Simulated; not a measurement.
Program: an electronic-structure code.

input.yaml

```yaml
accuracy: low
crystal:
  lattice:
    - [0.0, 5.708, 5.708]
    - [5.708, 0.0, 5.708]
    - [5.708, 5.708, 0.0]
  atoms:
    - { symbol: Li, position: [0.08179373, 0.15959922, 0.11133231] }
    - { symbol: Li, position: [0.31786032, 0.37800249, 0.37971181] }
    - { symbol: S, position: [-0.02236836, -0.00016532, 0.00285699] }
    - { symbol: Li, position: [0.07355981, 0.13946877, 0.6130502] }
    - { symbol: Li, position: [0.33294968, 0.37687664, 0.87744099] }
    - { symbol: S, position: [-0.07104498, 0.0094941, 0.48753986] }
    - { symbol: Li, position: [0.08607408, 0.60143532, 0.14856084] }
    - { symbol: Li, position: [0.32163197, 0.8700595, 0.37136939] }
    - { symbol: S, position: [-0.02743818, 0.52254953, -0.00825815] }
    - { symbol: Li, position: [0.09642929, 0.61047562, 0.6103872] }
    - { symbol: Li, position: [0.39977175, 0.87000849, 0.82717147] }
    - { symbol: S, position: [-0.03285782, 0.48891155, 0.52687261] }
    - { symbol: Li, position: [0.62800324, 0.10417223, 0.13431568] }
    - { symbol: Li, position: [0.84485922, 0.37870017, 0.36612089] }
    - { symbol: S, position: [0.47202844, 0.01399797, -0.02143835] }
    - { symbol: Li, position: [0.58836174, 0.11996984, 0.62011925] }
    - { symbol: Li, position: [0.84113256, 0.36647698, 0.90488049] }
    - { symbol: S, position: [0.48143847, -0.00871256, 0.50475764] }
    - { symbol: Li, position: [0.55881511, 0.67128664, 0.11145306] }
    - { symbol: Li, position: [0.86242703, 0.86517922, 0.35821156] }
    - { symbol: S, position: [0.45709448, 0.48724714, 0.01265219] }
    - { symbol: Li, position: [0.5566561, 0.62051988, 0.63693547] }
    - { symbol: Li, position: [0.83165643, 0.94165643, 0.84323653] }
    - { symbol: S, position: [0.45039679, 0.51082701, 0.499244] }
basis:
  ecutwfc: 420.0
kpoints:
  mp_grid: { grid: [2, 2, 2] }
hamiltonian:
  xc: pbe
  dispersion: d3bj
scf:
  occupations: { method: fermi_dirac, width: 0.05 }
  lower_state_search: "off"
  max_iter: 91
md:
  timestep: 1.5
  n_steps: 25
  ensemble: nve
  temperature: 910.0
  initial_velocities: maxwell_boltzmann
  seed: 212637
  friction: 0.02
  temperature_schedule: [{ n_steps: 10, end_temperature: 100.0 }]
```

Run as:

```bash
$ dft run input.yaml --threads 1 --pin off --max-ram 3072MiB --backend cpu --events-out ev --progress --plain --runs-dir out
```

Q: Does this input run?

A: The input was rejected before any iteration.

```
Error: invalid value for `md.friction`: only applies to ensemble: nvt_langevin or npt_langevin — drop it or switch ensemble
```

The PBE-D3(BJ) dynamics run behind this (24 atoms in its input) lasted 0.02 s of wall time on one thread of AMD EPYC 9R45 (Zen 5). The host was shared, so the time is rough. The program was a development build.
